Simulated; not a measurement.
**GaLiH2 (triplet): one geometry, many settings**

Aim: run GaLiH2 (triplet) at one geometry under a spread of methods and options, and see what each costs and gives.

Method: the settings change from run to run; program: unnamed code, Gaussian basis.

39 further runs of the same task are left out: 15 for a known fault of the program, 8 that didn't finish, 16 set aside as unsound or not needed. Runs told in other sessions of the task aren't counted.

### 1 The system

The geometry is a PBE0/def2-TZVP stationary point (not a proven minimum). No spin-orbit coupling is included. The filled d shell of Ga may be among the frozen orbitals whatever the setting's name suggests.

4 atoms, charge 0, spin multiplicity 3.

Atoms are counted from 1 here; the program's logs count them from 0.

Bond lengths: Ga1–Li2 2.341 Å, Ga1–H3 1.647 Å, Ga1–H4 1.647 Å, Li2–H3 1.857 Å, Li2–H4 1.857 Å. Angles: Li2–Ga1–H3 52.0°, Li2–Ga1–H4 52.0°, H3–Ga1–H4 101.2°, Ga1–Li2–H3 44.4°, Ga1–Li2–H4 44.4°, H3–Li2–H4 86.5°, Ga1–H3–Li2 83.6°, Ga1–H4–Li2 83.6°.

### 2 CCSDT/6-31G

The input, in.yaml:

```yaml
crystal:
  periodic: [false, false, false]
  atoms:
    - {symbol: Ga, position_ang: [-0.000932, 0.000000, 0.232544]}
    - {symbol: Li, position_ang: [-0.057897, -0.000001, -2.107496]}
    - {symbol: H, position_ang: [0.231589, -1.272323, -0.786532]}
    - {symbol: H, position_ang: [0.231589, 1.272322, -0.786533]}
basis:
  gaussian: {orbitals: 6-31G}
magnetization: {spin_polarized: true, initial_magnetization: 2}
hamiltonian: {xc: {name: r2SCAN}}
correlation: {method: ccsdt, electrons: outside_noble_gas}
output: {forces: true}
```

Run with:

```
$ dft run in.yaml --threads 1 --pin off --events-out ev --progress --plain --max-ram 2393MiB
```

Log, cut to the lines that bear on the results:

```text
Functional definition: r2SCAN
  name "r2SCAN"
  cite "Furness, Kaplan, Ning, Perdew & Sun, J. Phys. Chem. Lett. 11, 8208 (2020) doi:10.1021/acs.jpclett.0c02405"
  cite "Furness, Kaplan, Ning, Perdew & Sun, J. Phys. Chem. Lett. 11, 9248 (2020) doi:10.1021/acs.jpclett.0c03077"
  parent r2scan
[...]
742 factors; integrals over basis functions are off by at most 2.1e-7 eV
[...]
mean field -52602.89001963 eV, -1933.1205527018 hartree, gradient 8.4e-6 eV, S^2 2.003109; 0 other end points of the search recorded, 0 dependent functions left out
15 core orbitals not correlated: weight in the atoms' cores, before any rotation towards them, 0.994 or more for the frozen orbitals, at most 0.003 for the correlated occupied ones
reference -52557.54059915 eV, -1931.4539922383 hartree; 4, 2 occupied and 23, 25 virtual orbitals, 742 factors
second order -1.09272047 eV of doubles, -0.13955085 eV of singles
cycle   1  -1.47959026 eV  change   -2.5e-1 eV  update   4.7e-2
[...]
cycle  15  -1.62849237 eV  change    3.2e-7 eV  update   3.2e-7
[...]
Total energy: -52559.16909152 eV, -1931.5138382289 hartree
Atom 0 at    -0.000932     0.000000     0.232544 Å, force    -0.139386     0.000000     1.187553 eV/Å
Atom 1 at    -0.057897    -0.000001    -2.107496 Å, force    -0.066468    -0.000000    -0.766489 eV/Å
Atom 2 at     0.231589    -1.272323    -0.786532 Å, force     0.102927    -0.354343    -0.210532 eV/Å
Atom 3 at     0.231589     1.272322    -0.786533 Å, force     0.102927     0.354343    -0.210532 eV/Å
Dipole moment:     0.021830    -0.000000    -0.977216 e Å
```

It took 9.5 s on 1 thread of AMD EPYC 9B14, shared host.

From the report: ⟨S²⟩ of the determinant 2.003 (pure triplet: 2.00); correlation -1.6285 eV; T1 0.027; largest double amplitude 0.03. The orbitals are Kohn-Sham ones, so correlation energy and T1 don't compare with those on Hartree-Fock orbitals.

### 3 NEVPT4(SD)(2,7)/6-31G

Edit in.yaml of step 2 so:

```diff
@@ -9,5 +9,4 @@
   gaussian: {orbitals: 6-31G}
-magnetization: {spin_polarized: true, initial_magnetization: 2}
-hamiltonian: {xc: {name: r2SCAN}}
-correlation: {method: ccsdt, electrons: outside_noble_gas}
-output: {forces: true}
+magnetization: {spin_polarized: false, initial_magnetization: 2}
+correlation: {method: fic_nevpt4_sd, electrons: outside_noble_gas, active_space: {window: {electrons: 2, orbitals: 7}}}
+scf: {lower_state_search: light}
```

The command is unchanged.

Log, cut to the lines that bear on the results:

```text
Functional definition: HF
  name "HF"
  cite "Fock, Z. Phys. 61, 126 (1930) doi:10.1007/BF01340294"
  parent pbe
[...]
440 factors; integrals over basis functions are off by at most 5.0e-4 eV
[...]
mean field -52557.83882906 eV, -1931.4649519852 hartree, gradient 1.1e-6 eV, S^2 2.000000; 0 other end points of the search recorded, 0 dependent functions left out
reference -52557.83882906 eV, -1931.4649519852 hartree; 19, 17 occupied and 23, 25 virtual orbitals, 440 factors
state -52557.89270608 eV, -1931.4669319291 hartree
state -52557.89270608 eV, -1931.4669319291 hartree; corrected -52559.21838858 eV, -1931.5156498625 hartree
WARN: 1 active orbitals are nearly empty or full. The corrections depend on them more than the energy does, and are more stable in an active space without them
Total energy: -52559.21838858 eV, -1931.5156498625 hartree
```

Run time: 3.1 s. Hardware: 1 thread of AMD EPYC 9B14, shared host.

From the report: 49 determinants; active occupations 1.00, 1.00, 0.00, 0.00, 0.00, 0.00, 0.00. The report marks this result as in doubt.

### 4 CASSCF(2,6)/def2-mTZVP

Edit in.yaml of step 3 so:

```diff
@@ -8,5 +8,4 @@
 basis:
-  gaussian: {orbitals: 6-31G}
+  gaussian: {orbitals: def2-mTZVP}
 magnetization: {spin_polarized: false, initial_magnetization: 2}
-correlation: {method: fic_nevpt4_sd, electrons: outside_noble_gas, active_space: {window: {electrons: 2, orbitals: 7}}}
-scf: {lower_state_search: light}
+correlation: {active_space: {window: {electrons: 2, orbitals: 6}, states: [{multiplicity: 3, weights: [0.5, 1, 0.5, 1]}]}}
```

Same command.

Log:

```text
Functional definition: HF
  name "HF"
  cite "Fock, Z. Phys. 61, 126 (1930) doi:10.1007/BF01340294"
  parent pbe
  exchange = exact_x
  correlation = 0
818 factors; integrals over basis functions are off by at most 2.2e-7 eV
mean field evaluation 1: about -52566.0377 eV, gradient 8.0e0 eV
mean field evaluation 2: about -52566.0717 eV, gradient 8.0e0 eV
mean field evaluation 4: about -52566.9176 eV, gradient 2.1e0 eV
mean field evaluation 8: about -52566.9454 eV, gradient 1.6e-1 eV
mean field -52566.94591039 eV, -1931.7996310512 hartree, gradient 2.9e-6 eV, S^2 2.000000; 0 other end points of the search recorded, 0 dependent functions left out
reference -52566.94591039 eV, -1931.7996310512 hartree; 19, 17 occupied and 31, 33 virtual orbitals, 818 factors
state -52566.84349010 eV, -1931.7958671751 hartree
state -52565.50527734 eV, -1931.7466887631 hartree
state -52563.61707583 eV, -1931.6772986373 hartree
state -52562.72860355 eV, -1931.6446478834 hartree
Total energy: -52564.48805462 eV, -1931.7093065175 hartree
```

Run time: 1.8 s. Hardware: 1 thread of AMD EPYC 9B14, shared host.

From the report: 36 determinants; active occupations (of the averaged states) 0.97, 0.36, 0.31, 0.19, 0.17, 0.00.

### 5 CCSD(T) on ROHF/6-31G

Edit in.yaml of step 4 so:

```diff
@@ -8,4 +8,4 @@
 basis:
-  gaussian: {orbitals: def2-mTZVP}
+  gaussian: {orbitals: 6-31G}
 magnetization: {spin_polarized: false, initial_magnetization: 2}
-correlation: {active_space: {window: {electrons: 2, orbitals: 6}, states: [{multiplicity: 3, weights: [0.5, 1, 0.5, 1]}]}}
+correlation: {method: ccsd_t, electrons: all}
```

Same command.

Log, cut to the lines that bear on the results:

```text
Functional definition: HF
  name "HF"
  cite "Fock, Z. Phys. 61, 126 (1930) doi:10.1007/BF01340294"
  parent pbe
[...]
440 factors; integrals over basis functions are off by at most 5.0e-4 eV
[...]
mean field -52557.83882906 eV, -1931.4649519852 hartree, gradient 1.1e-6 eV, S^2 2.000000; 1 other end points of the search recorded, 0 dependent functions left out
[...]
determinant -52557.83882906 eV, -1931.4649519852 hartree, with singles and doubles -52564.55971557 eV, -1931.7119400091 hartree
determinant -52554.90841549 eV, -1931.3572612729 hartree, with singles and doubles -52561.67440043 eV, -1931.6059066334 hartree
reference -52557.83882906 eV, -1931.4649519852 hartree; 19, 17 occupied and 23, 25 virtual orbitals, 440 factors
second order -6.96482988 eV of doubles, -0.01948961 eV of singles
cycle   1  -6.72097570 eV  change   -8.9e-5 eV  update   1.4e-3
[...]
cycle   6  -6.72128609 eV  change   -4.1e-5 eV  update   3.8e-5
perturbative correction -0.11344964 eV, -0.0041691975 hartree
Total energy: -52564.67356480 eV, -1931.7161238909 hartree
```

Run time: 3.6 s. Hardware: 1 thread of AMD EPYC 9B14, shared host.

From the report: correlation -6.8347 eV; T1 0.011; largest double amplitude 0.03.

### 6 BCCD(T)/def2-mTZVP

Edit in.yaml of step 5 so:

```diff
@@ -8,4 +8,6 @@
 basis:
-  gaussian: {orbitals: 6-31G}
+  gaussian: {orbitals: def2-mTZVP, point_charges: [{charge: -1.00, position_ang: [2.770, -0.075, 0.464]}]}
 magnetization: {spin_polarized: false, initial_magnetization: 2}
-correlation: {method: ccsd_t, electrons: all}
+hamiltonian: {xc: {name: r2SCAN}}
+correlation: {method: bccd_t, electrons: valence, diis_vectors: 4}
+output: {forces: true}
```

The command is unchanged.

Log, cut to the lines that bear on the results:

```text
Functional definition: r2SCAN
  name "r2SCAN"
  cite "Furness, Kaplan, Ning, Perdew & Sun, J. Phys. Chem. Lett. 11, 8208 (2020) doi:10.1021/acs.jpclett.0c02405"
  cite "Furness, Kaplan, Ning, Perdew & Sun, J. Phys. Chem. Lett. 11, 9248 (2020) doi:10.1021/acs.jpclett.0c03077"
  parent r2scan
[...]
504 factors; integrals over basis functions are off by at most 3.9e-4 eV
[...]
mean field -52613.22664671 eV, -1933.5004167408 hartree, gradient 4.2e-6 eV, S^2 2.000000; 2 other end points of the search recorded, 0 dependent functions left out
[...]
9 core orbitals not correlated: weight in the atoms' cores, before any rotation towards them, 1.000 or more for the frozen orbitals, at most 0.000 for the correlated occupied ones
reference -52566.93450578 eV, -1931.7992119395 hartree; 10, 8 occupied and 31, 33 virtual orbitals, 504 factors
second order -5.70121349 eV of doubles, -0.51803814 eV of singles
cycle   1  -5.65075067 eV  change    5.4e-1 eV  update   8.9e-2
[...]
cycle  15  -6.04104346 eV  change   -1.5e-6 eV  update   9.6e-7
perturbative correction -0.24878305 eV, -0.0091426084 hartree
[...]
Total energy: -52573.22433229 eV, -1932.0303588004 hartree
Atom 0 at    -0.000932     0.000000     0.232544 Å, force     1.517786    -0.061667     0.210997 eV/Å
Atom 1 at    -0.057897    -0.000001    -2.107496 Å, force    -0.086442    -0.004706    -0.906165 eV/Å
Atom 2 at     0.231589    -1.272323    -0.786532 Å, force    -0.093448    -0.045626     0.377450 eV/Å
Atom 3 at     0.231589     1.272322    -0.786533 Å, force    -0.066479     0.067101     0.373769 eV/Å
Dipole moment:     0.861274    -0.014556     0.717145 e Å
```

Run time: 12 s. Hardware: 1 thread of AMD EPYC 9B14, shared host; peak memory 0.29 GiB.

From the report: correlation -6.2898 eV; largest double amplitude 0.03.

### 7 The runs in one table

Where basis and cores are those of an earlier FCI/6-31G run (-52559.2887 eV), and the records show the same count of frozen orbitals and kind of state, the miss against it is given; a blank cell means that this couldn't be shown. † marks a result that the program doubts.

```
                                                         level         correlated  functions  energy (eV)  from FCI (meV)   time
                              CCSDT/6-31G (on r2SCAN orbitals)  outside noble gas         42  -52559.1691           119.6  9.5 s
                                       NEVPT4(SD)(2,7)/6-31G †  outside noble gas         42  -52559.2184            70.3  3.1 s
               CASSCF(2,6)/def2-mTZVP (mean of several states)                            50  -52564.4881                  1.8 s
                                         CCSD(T) on ROHF/6-31G                all         42  -52564.6736                  3.6 s
BCCD(T)/def2-mTZVP (beside a point charge, on r2SCAN orbitals)            valence         50  -52573.2243                   12 s
```

### 8 Outcome

```
quantity                                                                 value
    runs                                                                     5
quickest                CASSCF(2,6)/def2-mTZVP (mean of several states), 1.8 s
 slowest  BCCD(T)/def2-mTZVP (beside a point charge, on r2SCAN orbitals), 12 s
```

**Reading.** Total energies in different bases, with other cores or another treatment of relativity can't be set against each other. «valence» and «outside noble gas» are the program's key words; the logs give how many orbitals each freezes, and for Ga to Kr the 3d shell needn't follow the word's plain sense. BCCD(T)/def2-mTZVP (beside a point charge, on r2SCAN orbitals) took 6 times as long as CASSCF(2,6)/def2-mTZVP (mean of several states); the jobs differ in more than the method. Among the correlated runs with a miss given, it spans +70 to +120 meV. Cores frozen from Kohn-Sham orbitals shift the total energy.
